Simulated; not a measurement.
# CrRe3: single points about a listed cell, part 2 of 3

A set of self-consistent runs on CrRe3 under swapped elements, other functionals, to map its energy surface near the listed cell.

Earlier steps stand in the parts before.

**3. Variant: lower_state_search full, accuracy low, ecutwfc left out**

input.yaml

```yaml
crystal:
  lattice:
    - [3.9686365056, 0.0, 0.0]
    - [0.0, 3.9686365056, 0.0]
    - [0.0, 0.0, 3.9686365056]
  atoms:
    - { symbol: Cr, position: [0.0, 0.0, 0.0], spin: 3.0 }
    - { symbol: Re, position: [0.0, 0.5, 0.5] }
    - { symbol: Re, position: [0.5, 0.0, 0.5] }
    - { symbol: Re, position: [0.5, 0.5, 0.0] }
kpoints:
  mp_grid: { grid: [12, 12, 12] }
hamiltonian:
  xc: r2scan
scf:
  occupations: { method: gaussian, width: 0.1 }
  lower_state_search: full
output:
  forces: true
  eigenvalues: true
  stress: true
magnetization:
  spin_polarized: true
accuracy: low
```

On the command line:

```
$ dft run input.yaml --threads 1 --pin off --max-ram 2560MiB --backend cpu --events-out ev --progress --plain --runs-dir out
```

The program printed:

```text
settings of this run that can trade accuracy for cost: accuracy: low. Do not mix this run's numbers with those of runs without the same settings; the input reference describes each key
Warning: RAYON_NUM_THREADS=1 ignored (pool sized by the plan → 1); use --threads N
the run goes by scf.lower_state_search full: where its kind and settings allow, a search for a lower-energy state can add stability tests and further SCF calculations, which can take many times as long as the SCF (see the manual's entry of the key); standard usually adds fewer, off none
Engine: dft, x86_64-unknown-linux-gnu
Pseudopotentials: kind: paw
Pseudopotential: Cr, paw, valence charge 14, recommended cutoff 500 eV (meta_gga), Cr.paw
Pseudopotential: Re, paw, valence charge 15, recommended cutoff 500 eV (meta_gga), Re.paw
Functional definition: r2SCAN
  parameter k0 = 0.174
  parameter k1 = 0.065
  parameter a1 = 4.9479
  exchange = r2scan_x(k0 = k0, k1 = k1, a1 = a1)
  correlation = r2scan_c
Crystal: 4 atoms, lattice volume = 62.506 Å³
Basis set: ecut = 500 eV, 1575 PW (Γ), exchange–correlation on 90×90×90 points (27 copies of the dense FFT grid, shifted against one another)
Bands: 38, of which v1, the nominal top of the filled ones, is band 30 counted from 1 (29 counted from 0)
Symmetry: 48 space group operations
Space group: Pm-3m (ITA 221), of the structure as read, at distance tolerance 4.0e-5 Å
Magnetic group: BNS 221.92 (UNI 1594), of the structure as read, at distance tolerance 4.0e-5 Å
k-points: 84 of 1728
Non-local potential: Cr, projectors of the file, l = 0: 3, l = 1: 2, l = 2: 3, l = 3: 1
Non-local potential: Re, projectors of the file, l = 0: 3, l = 1: 2, l = 2: 2, l = 3: 1
PAW form: soft (Blöchl's): semilocal exchange-correlation on the pseudo side does not see the compensation charge
PAW frozen core: Cr, regenerated for the run's functional (the file was generated under x = pbe(κ = 0.804, μ = 0.2195149727645171), c = pbe(β = 0.06672455060314922))
PAW frozen core: Re, regenerated for the run's functional (the file was generated under x = pbe(κ = 0.804, μ = 0.2195149727645171), c = pbe(β = 0.06672455060314922))
PAW one-centre angular grid: Cr, 590 points (default); XC on 160 Gauss nodes
PAW one-centre angular grid: Re, 590 points (default); XC on 160 Gauss nodes
Initial density: superposition of atomic densities (chi_scale 0.1, normalization cell)
Starting moments: Σ|m| = 3 μB on 1 of 4 sites
Initial wavefunctions: pseudopotential atomic-orbital guess
Functional: x = r2scan, c = r2scan; τ floored in thin density (d = 2e-4 eV/Å³)
SCF iter   1: F=-36017.205230 eV  HF=-36024.793026 eV  |F-HF|=7.59e0  |Δ(HF+E_count)|=         —  Δρ=8.07e-2 (↑8.07e-2 ↓4.41e-2)  dr2=1.08e1  dr2_τ=7.64e-2  dr2_m=2.47e-1  M=2.073 μB ∫|m|=2.764 μB  β_m=0.97  ethr=3.10e-3  ⟨swp⟩=5.2  Hψ=21578  notcnv=0
Mixer restart at iter 1: flushing history
preconditioner: auto → Kerker (q_TF=auto, 2.702 Å⁻¹)  [metal: Δε(μ)=0.005 eV  Ē_g=5.552 eV  σ=0.100 eV  W_gap=0.03  n_scr=18 (ndim 8)  ℏωp=24.4 eV  f_vac=0.000  D(μ)=4.21/eV (n_scr^D=32)]
spin=Collinear: Kerker preconditioning applied to the charge; magnetization (m = ρ↑ − ρ↓) channel mixes plain (no charge-response kernel on spin).
SCF iter   2: F=-36022.304120 eV  HF=-36024.128591 eV  |F-HF|=1.82e0  |Δ(HF+E_count)|=   6.64e-1  Δρ=3.65e-2 (↑2.72e-2 ↓3.65e-2)  dr2=2.97e0  dr2_τ=1.24e-2  dr2_m=3.21e-2  M=1.917 μB ∫|m|=2.986 μB  β_m=1.00  ethr=3.10e-3  ⟨swp⟩=2.6  Hψ=13371  notcnv=0  defer=366  κ⁻¹=1.0e0(r=1)
SCF iter   3: F=-36023.730147 eV  HF=-36023.846744 eV  |F-HF|=1.17e-1  |Δ(HF+E_count)|=   2.82e-1  Δρ=1.55e-2 (↑1.55e-2 ↓1.50e-2)  dr2=4.12e-1  dr2_τ=6.99e-3  dr2_m=2.67e-3  M=1.828 μB ∫|m|=3.177 μB  β_m=1.00  ethr=3.10e-3  ⟨swp⟩=2.7  Hψ=11562  notcnv=0  defer=371  κ⁻¹=5.7e-2(r=2)
SCF iter   4: F=-36023.800807 eV  HF=-36023.800844 eV  |F-HF|=3.71e-5  |Δ(HF+E_count)|=   4.59e-2  Δρ=1.02e-2 (↑9.93e-3 ↓1.02e-2)  dr2=1.67e-1  dr2_τ=3.75e-3  dr2_m=3.17e-4  M=1.813 μB ∫|m|=3.194 μB  β_m=1.00  ethr=6.98e-4  ⟨swp⟩=2.2  Hψ=8768  notcnv=0  defer=369  κ⁻¹=7.1e-3(r=3)
SCF iter   5: F=-36023.846251 eV  HF=-36023.846863 eV  |F-HF|=6.13e-4  |Δ(HF+E_count)|=         —  Δρ=6.02e-3 (↑6.02e-3 ↓2.02e-3)  dr2=2.19e-2  dr2_τ=3.91e-4  dr2_m=6.09e-3  M=1.873 μB ∫|m|=3.308 μB  β_m=1.00  ethr=2.84e-4  ⟨swp⟩=2.0  Hψ=11902  notcnv=0  defer=369
Mixer restart at iter 5: flushing history
SCF iter   6: F=-36023.846172 eV  HF=-36023.851792 eV  |F-HF|=5.62e-3  |Δ(HF+E_count)|=   4.93e-3  Δρ=4.04e-3 (↑4.04e-3 ↓1.64e-3)  dr2=1.84e-2  dr2_τ=2.20e-4  dr2_m=1.34e-3  M=1.908 μB ∫|m|=3.365 μB  β_m=1.00  ethr=3.72e-5  ⟨swp⟩=1.3  Hψ=6612  notcnv=0  defer=355  κ⁻¹=1.0e0(r=1)
SCF iter   7: F=-36023.851351 eV  HF=-36023.852420 eV  |F-HF|=1.07e-3  |Δ(HF+E_count)|=   6.28e-4  Δρ=1.92e-3 (↑8.09e-4 ↓1.92e-3)  dr2=3.62e-3  dr2_τ=5.28e-5  dr2_m=5.95e-4  M=1.931 μB ∫|m|=3.430 μB  β_m=1.00  ethr=3.12e-5  ⟨swp⟩=2.0  Hψ=8375  notcnv=0  defer=353  κ⁻¹=6.4e-2(r=2)
SCF iter   8: F=-36023.853514 eV  HF=-36023.853842 eV  |F-HF|=3.28e-4  |Δ(HF+E_count)|=   1.42e-3  Δρ=5.98e-4 (↑5.98e-4 ↓5.58e-4)  dr2=6.29e-4  dr2_τ=1.24e-5  dr2_m=1.16e-5  M=1.894 μB ∫|m|=3.391 μB  β_m=1.00  ethr=6.14e-6  ⟨swp⟩=2.3  Hψ=9351  notcnv=0  defer=348  κ⁻¹=4.3e-3(r=3)
SCF iter   9: F=-36023.853799 eV  HF=-36023.853499 eV  |F-HF|=3.00e-4  |Δ(HF+E_count)|=   3.42e-4  Δρ=4.84e-4 (↑4.84e-4 ↓2.52e-4)  dr2=1.57e-4  dr2_τ=4.74e-6  dr2_m=1.87e-5  M=1.892 μB ∫|m|=3.394 μB  β_m=1.00  ethr=1.07e-6  ⟨swp⟩=2.0  Hψ=10822  notcnv=0  defer=348  κ⁻¹=1.4e-3(r=4)
SCF iter  10: F=-36023.853876 eV  HF=-36023.853858 eV  |F-HF|=1.75e-5  |Δ(HF+E_count)|=   3.59e-4  Δρ=1.41e-4 (↑8.92e-5 ↓1.41e-4)  dr2=3.06e-5  dr2_τ=3.32e-7  dr2_m=1.20e-6  M=1.892 μB ∫|m|=3.387 μB  β_m=1.00  ethr=2.65e-7  ⟨swp⟩=2.0  Hψ=10051  notcnv=0  defer=349  κ⁻¹=1.8e-4(r=5)
SCF iter  11: F=-36023.853879 eV  HF=-36023.853873 eV  |F-HF|=6.52e-6  |Δ(HF+E_count)|=   1.44e-5  Δρ=1.15e-4 (↑1.15e-4 ↓5.95e-5)  dr2=1.49e-5  dr2_τ=2.04e-7  dr2_m=1.79e-6  M=1.894 μB ∫|m|=3.392 μB  β_m=1.00  ethr=5.18e-8  ⟨swp⟩=2.0  Hψ=9994  notcnv=0  defer=348  κ⁻¹=3.4e-5(r=6)
SCF iter  12: F=-36023.853884 eV  HF=-36023.853875 eV  |F-HF|=8.84e-6  |Δ(HF+E_count)|=   2.19e-6  Δρ=6.95e-5 (↑5.11e-5 ↓6.95e-5)  dr2=4.51e-6  dr2_τ=1.09e-7  dr2_m=2.80e-7  M=1.894 μB ∫|m|=3.393 μB  β_m=1.00  ethr=2.52e-8  ⟨swp⟩=2.0  Hψ=8665  notcnv=0  defer=348  κ⁻¹=1.5e-5(r=7)
SCF iter  13: F=-36023.853885 eV  HF=-36023.853885 eV  |F-HF|=1.72e-7  |Δ(HF+E_count)|=   1.02e-5  Δρ=2.47e-5 (↑1.45e-5 ↓2.47e-5)  dr2=4.51e-7  dr2_τ=1.15e-8  dr2_m=9.79e-8  M=1.892 μB ∫|m|=3.392 μB  β_m=1.00  ethr=7.64e-9  ⟨swp⟩=2.0  Hψ=10834  notcnv=0  defer=348  κ⁻¹=2.4e-6(r=8)
SCF iter  14: F=-36023.853885 eV  HF=-36023.853885 eV  |F-HF|=8.48e-8  |Δ(HF+E_count)|=   2.30e-7  Δρ=1.23e-5 (↑8.97e-6 ↓1.23e-5)  dr2=1.28e-7  dr2_τ=3.12e-9  dr2_m=3.51e-8  M=1.892 μB ∫|m|=3.392 μB  β_m=1.00  ethr=7.65e-10  ⟨swp⟩=2.0  Hψ=9754  notcnv=0  defer=348  κ⁻¹=1.3e-6(r=8)
SCF iter  15: F=-36023.853885 eV  HF=-36023.853885 eV  |F-HF|=1.41e-7  |Δ(HF+E_count)|=   4.95e-8  Δρ=1.44e-5 (↑1.44e-5 ↓3.40e-6)  dr2=1.59e-7  dr2_τ=2.38e-9  dr2_m=2.94e-8  M=1.892 μB ∫|m|=3.391 μB  β_m=1.00  ethr=2.17e-10  ⟨swp⟩=2.0  Hψ=9760  notcnv=0  defer=348  κ⁻¹=3.8e-6(r=8)
SCF iter  16: F=-36023.853885 eV  HF=-36023.853885 eV  |F-HF|=9.90e-10  |Δ(HF+E_count)|=   1.94e-7  Δρ=2.64e-6 (↑2.64e-6 ↓2.47e-6)  dr2=1.52e-8  dr2_τ=1.50e-10  dr2_m=4.85e-10  M=1.892 μB ∫|m|=3.392 μB  β_m=1.00  ethr=2.17e-10  ⟨swp⟩=2.0  Hψ=8617  notcnv=0  defer=348  κ⁻¹=1.9e-6(r=8)
SCF iter  17: F=-36023.853885 eV  HF=-36023.853885 eV  |F-HF|=3.82e-8  |Δ(HF+E_count)|=   6.92e-9  Δρ=6.54e-6 (↑6.54e-6 ↓1.68e-6)  dr2=5.09e-8  dr2_τ=4.65e-10  dr2_m=4.55e-9  M=1.892 μB ∫|m|=3.392 μB  ethr=2.58e-11  ⟨swp⟩=6.3  Hψ=22265  notcnv=0
SCF 1 converged in 17 iterations: F = -36023.853885 eV  dr2 = 5.09e-8
Following another order of moments beside the converged state, stage 1: an SCF sets out from the point that it leads to. It is the close's own density with some sites' moments turned against the others'
Initial density: handed on by an earlier stage of this run
Starting moments: Σ|m| = 3 μB on 1 of 4 sites; this step starts from the density that it was given
Initial wavefunctions: those handed on with the density
iter 1 solved again at ethr=1.31e-6 eV; its pass at ethr=3.10e-3 eV (dr2=7.73e-4 eV) is discarded
SCF iter   1: F=-36023.779258 eV  HF=-36023.644568 eV  |F-HF|=1.35e-1  |Δ(HF+E_count)|=         —  Δρ=1.22e-2 (↑1.22e-2 ↓1.14e-2)  dr2=7.42e-4  dr2_τ=1.26e-2  dr2_m=7.92e-2  M=2.497 μB ∫|m|=2.667 μB  β_m=1.00  ethr=1.31e-6  ⟨swp⟩=2.0  Hψ=26864  notcnv=0
preconditioner: auto → Kerker (q_TF=auto, 2.306 Å⁻¹)  [metal: Δε(μ)=0.005 eV  Ē_g=5.175 eV  σ=0.100 eV  W_gap=0.03  n_scr=18 (ndim 8)  ℏωp=24.4 eV  f_vac=0.000  D(μ)=4.21/eV (n_scr^D=32)]
spin=Collinear: Kerker preconditioning applied to the charge; magnetization (m = ρ↑ − ρ↓) channel mixes plain (no charge-response kernel on spin).
The result is that of the SCF whose close was followed: turn 1, of some sites' moments at its close, led to an SCF (1 iterations) that was given up 0.21 eV over the state that stood by then; no lower state was reached; 1 iterations were spent on what was left
Initial density: read from a saved state, or passed on in memory by an earlier SCF of this step, an earlier step, the calling program or the single point that the run made first
iter 1 solved again at ethr=3.60e-8 eV; its pass at ethr=3.10e-3 eV (dr2=2.13e-5 eV) is discarded
SCF iter   1: F=-36023.853885 eV  HF=-36023.853885 eV  |F-HF|=1.14e-7  |Δ(HF+E_count)|=         —  Δρ=1.26e-5 (↑1.26e-5 ↓3.03e-6)  dr2=9.87e-8  dr2_τ=1.50e-9  dr2_m=2.74e-8  M=1.893 μB ∫|m|=3.392 μB  β_m=1.00  ethr=3.60e-8  ⟨swp⟩=3.9  Hψ=40404  notcnv=0
preconditioner: auto → Kerker (q_TF=auto, 2.306 Å⁻¹)  [metal: Δε(μ)=0.000 eV  Ē_g=5.189 eV  σ=0.100 eV  W_gap=0.00  n_scr=18 (ndim 8)  ℏωp=24.4 eV  f_vac=0.000  D(μ)=4.11/eV (n_scr^D=32)]
spin=Collinear: Kerker preconditioning applied to the charge; magnetization (m = ρ↑ − ρ↓) channel mixes plain (no charge-response kernel on spin).
SCF iter   2: F=-36023.853885 eV  HF=-36023.853885 eV  |F-HF|=4.69e-9  |Δ(HF+E_count)|=   2.24e-8  Δρ=1.03e-5 (↑1.03e-5 ↓4.01e-6)  dr2=2.78e-8  dr2_τ=1.56e-9  dr2_m=2.76e-8  M=1.892 μB ∫|m|=3.392 μB  β_m=1.00  ethr=1.67e-10  ⟨swp⟩=2.1  Hψ=10703  notcnv=0  κ⁻¹=1.0e0(r=1)
SCF iter   3: F=-36023.853885 eV  HF=-36023.853885 eV  |F-HF|=7.81e-9  |Δ(HF+E_count)|=   9.39e-9  Δρ=5.99e-6 (↑5.99e-6 ↓1.56e-6)  dr2=1.79e-8  dr2_τ=3.54e-10  dr2_m=6.46e-9  M=1.892 μB ∫|m|=3.392 μB  β_m=1.00  ethr=4.71e-11  ⟨swp⟩=1.5  Hψ=6497  notcnv=0  κ⁻¹=9.1e-3(r=2)
SCF iter   4: F=-36023.853885 eV  HF=-36023.853885 eV  |F-HF|=5.41e-9  |Δ(HF+E_count)|=   1.26e-9  Δρ=4.18e-6 (↑4.18e-6 ↓1.05e-6)  dr2=1.13e-8  dr2_τ=1.53e-10  dr2_m=2.64e-9  M=1.892 μB ∫|m|=3.392 μB  β_m=1.00  ethr=3.03e-11  ⟨swp⟩=1.2  Hψ=6433  notcnv=0  κ⁻¹=1.7e-4(r=3)
SCF iter   5: F=-36023.853885 eV  HF=-36023.853885 eV  |F-HF|=2.90e-9  |Δ(HF+E_count)|=  3.93e-10  Δρ=1.33e-6 (↑1.33e-6 ↓6.21e-7)  dr2=3.68e-9  dr2_τ=1.43e-11  dr2_m=1.17e-10  M=1.892 μB ∫|m|=3.392 μB  ethr=1.92e-11  ⟨swp⟩=1.0  Hψ=17804  notcnv=0
SCF 2 converged in 5 iterations: F = -36023.853885 eV  dr2 = 3.68e-9
Following another order of moments beside the converged state, stage 1: an SCF sets out from the point that it leads to. It is the close's own density with some sites' moments turned against the others'
iter 1 solved again at ethr=1.91e-6 eV; its pass at ethr=3.10e-3 eV (dr2=1.13e-3 eV) is discarded
SCF iter   1: F=-36023.779628 eV  HF=-36023.654652 eV  |F-HF|=1.25e-1  |Δ(HF+E_count)|=         —  Δρ=1.37e-2 (↑1.37e-2 ↓1.24e-2)  dr2=1.48e-3  dr2_τ=1.29e-2  dr2_m=9.75e-2  M=2.402 μB ∫|m|=2.559 μB  β_m=1.00  ethr=1.91e-6  ⟨swp⟩=2.0  Hψ=26865  notcnv=0
preconditioner: auto → Kerker (q_TF=auto, 2.306 Å⁻¹)  [metal: Δε(μ)=0.006 eV  Ē_g=5.152 eV  σ=0.100 eV  W_gap=0.03  n_scr=18 (ndim 8)  ℏωp=24.4 eV  f_vac=0.000  D(μ)=4.13/eV (n_scr^D=32)]
spin=Collinear: Kerker preconditioning applied to the charge; magnetization (m = ρ↑ − ρ↓) channel mixes plain (no charge-response kernel on spin).
SCF iter   2: F=-36023.829683 eV  HF=-36023.804447 eV  |F-HF|=2.52e-2  |Δ(HF+E_count)|=   1.50e-1  Δρ=4.71e-3 (↑4.71e-3 ↓4.29e-3)  dr2=5.88e-4  dr2_τ=1.65e-3  dr2_m=1.15e-2  M=2.130 μB ∫|m|=2.790 μB  β_m=1.00  ethr=1.91e-6  ⟨swp⟩=3.0  Hψ=14947  notcnv=0  κ⁻¹=1.0e0(r=1)
an SCF from the run's close, with the run's symmetry operations kept, reached no lower state that the run goes on to. This is no proof of a minimum
SCF converged after 17 iterations
Magnetization: 1.8923 μB (30.4462 up, 28.5538 down)
Absolute magnetization: 3.3917 μB (∫|ρ↑−ρ↓|, with the PAW one-centre terms)
Spin contamination: 0.5756 ħ² per cell (⟨S²⟩ above its minimum at these occupations)
Per-site moments (μB) at R_I (Å): [(2.491293919031715, 1.1575780363843757), (-0.22192382169815505, 1.1575780363843757), (-0.22192382169815578, 1.1575780363843757), (-0.22192382169815403, 1.1575780363843757)]
Free energy (F): -36023.853885 eV
Harris-Foulkes:  -36023.853885 eV  (|F-HF|=3.82e-8)
Internal energy: -36023.833351 eV  (E = F + TS)
E sigma→0 (E₀):  -36023.843618 eV
Entropy (-TS):   -0.020534 eV (-5.133 meV/atom)
Fermi energy:    20.123887 eV
--- Per-component energies (eV) ---
  E_band       = -572.362973
  E_kinetic    = 1949.942807
  E_local      = -3865.562085  (includes V_loc(G=0)·N_el)
  E_nonlocal   = 230.735036
  E_hartree    = 1466.333731
  E_xc         = -1291.186603
  E_vxc        = -1212.359367  (∫ρ·V_xc dr)
  E_paw        = -27270.806649  (= ΣΔE_a)
  E_vpaw       = -673.483304  (= ΣTr[D̂ρ^β])
  E_aug_tail   = 0.000112  (compensation charges beyond the density's cutoff)
  E_vtau       = 65.690907  (kinetic-family band-sum trace: ∫τ·v_τ [+ j·A + Jᵃ·Aᵃ] dr)
  E_ewald      = -7241.604760
  E_core_change = -1.684939  (= ΣΔE_core)
  E_smearing   = -0.020534  (= −TS)
  E_closure    = -0.000000  (closes the sum)
  Σ components = -36023.853885   (vs F -36023.853885, Δ=0.00e0)
--- Forces (eV/Å), atoms counted from 1 ---
  atom   1  Cr    -0.00000000     0.00000000    -0.00000000
  atom   2  Re     0.00000000     0.00000000    -0.00000000
  atom   3  Re     0.00000000    -0.00000000     0.00000000
  atom   4  Re     0.00000000     0.00000000     0.00000000
  max |Σ_I F_I| component: 8.56e-29 eV/Å
--- Stress (GPa, compression-positive) ---
      -23.571378      -0.000000       0.000000
        0.000000     -23.571378       0.000000
        0.000000       0.000000     -23.571378
  P = ⅓ Tr σ = -23.5714 GPa (-235.714 kbar)
--- Band table (eV; the first three rows and the last of 168) ---
  k-point 0 ↑: bands = ["-61.7546", "-61.6546", "-61.6546", "-55.4085", "-25.5527", "-25.5527", "-25.5527", "-23.2619", "-23.2619", "-23.2619", "-22.8125", "-22.8125", "-22.8125", "-22.5619", "-22.5619", "-22.5619", "10.5954", "13.9490", "14.5942", "14.5942", "15.1170", "15.1170", "15.1170", "18.5963", "18.5963", "18.5963", "20.5077", "20.5077", "22.5387", "22.5387", "22.5387", "22.5566", "22.5566", "22.5566", "22.9771", "22.9771", "24.0198", "24.5782"]
  k-point 1 ↑: bands = ["-61.7530", "-61.6561", "-61.6546", "-55.4085", "-25.5522", "-25.5522", "-25.5520", "-23.2557", "-23.2557", "-23.2519", "-22.8146", "-22.8146", "-22.8133", "-22.5757", "-22.5672", "-22.5672", "10.6952", "14.0193", "14.6263", "14.6778", "15.1598", "15.1812", "15.1812", "18.5232", "18.6431", "18.6431", "20.4300", "20.5213", "21.6745", "21.6745", "22.2217", "22.5278", "22.8467", "22.9491", "23.0253", "23.0253", "23.8788", "24.5787"]
  k-point 2 ↑: bands = ["-61.7486", "-61.6605", "-61.6546", "-55.4085", "-25.5507", "-25.5507", "-25.5500", "-23.2381", "-23.2381", "-23.2221", "-22.8212", "-22.8212", "-22.8157", "-22.6159", "-22.5817", "-22.5817", "10.9889", "14.2155", "14.7134", "14.9202", "15.2864", "15.3724", "15.3724", "18.3143", "18.7825", "18.7825", "20.1999", "20.5598", "20.7259", "20.7259", "21.4535", "22.4107", "22.5001", "22.8326", "22.8326", "22.8433", "23.5022", "24.5800"]
  k-point 83 ↓: bands = ["-61.8235", "-61.8235", "-61.8235", "-52.1375", "-23.6845", "-23.4512", "-23.4512", "-23.4512", "-22.7782", "-22.7782", "-22.7782", "-22.7678", "-22.7678", "-22.2054", "-22.2054", "-22.2054", "14.2156", "14.2156", "14.2156", "14.3496", "18.2358", "18.2358", "18.2358", "19.1131", "19.1131", "19.1131", "20.0531", "20.0531", "20.2561", "20.2561", "20.2561", "20.2689", "23.7753", "23.7753", "23.7753", "23.8191", "23.8191", "23.8191"]
settings of this run that can trade accuracy for cost: accuracy: low. Do not mix this run's numbers with those of runs without the same settings; the input reference describes each key
```

It took 1.7 min on 1 thread of an x86-64 CPU, shared host; peak memory 0.97 GiB.

```
    run     ending  energy change  pressure (GPa)  gap (eV)  abs. moment (μB)  force (eV/Å)  cycles     time
 step 2  converged              0           -23.6      0.00              3.39          0.00      17     38 s
variant  converged   0.0 meV/atom           -23.6      0.00              3.39          0.00      17  1.7 min
```

Changing the search for lower states and accuracy level hardly moves the energy: 0.0 meV/atom. Cost: 1.7 min against 38 s.

[end of part 2 of 3]
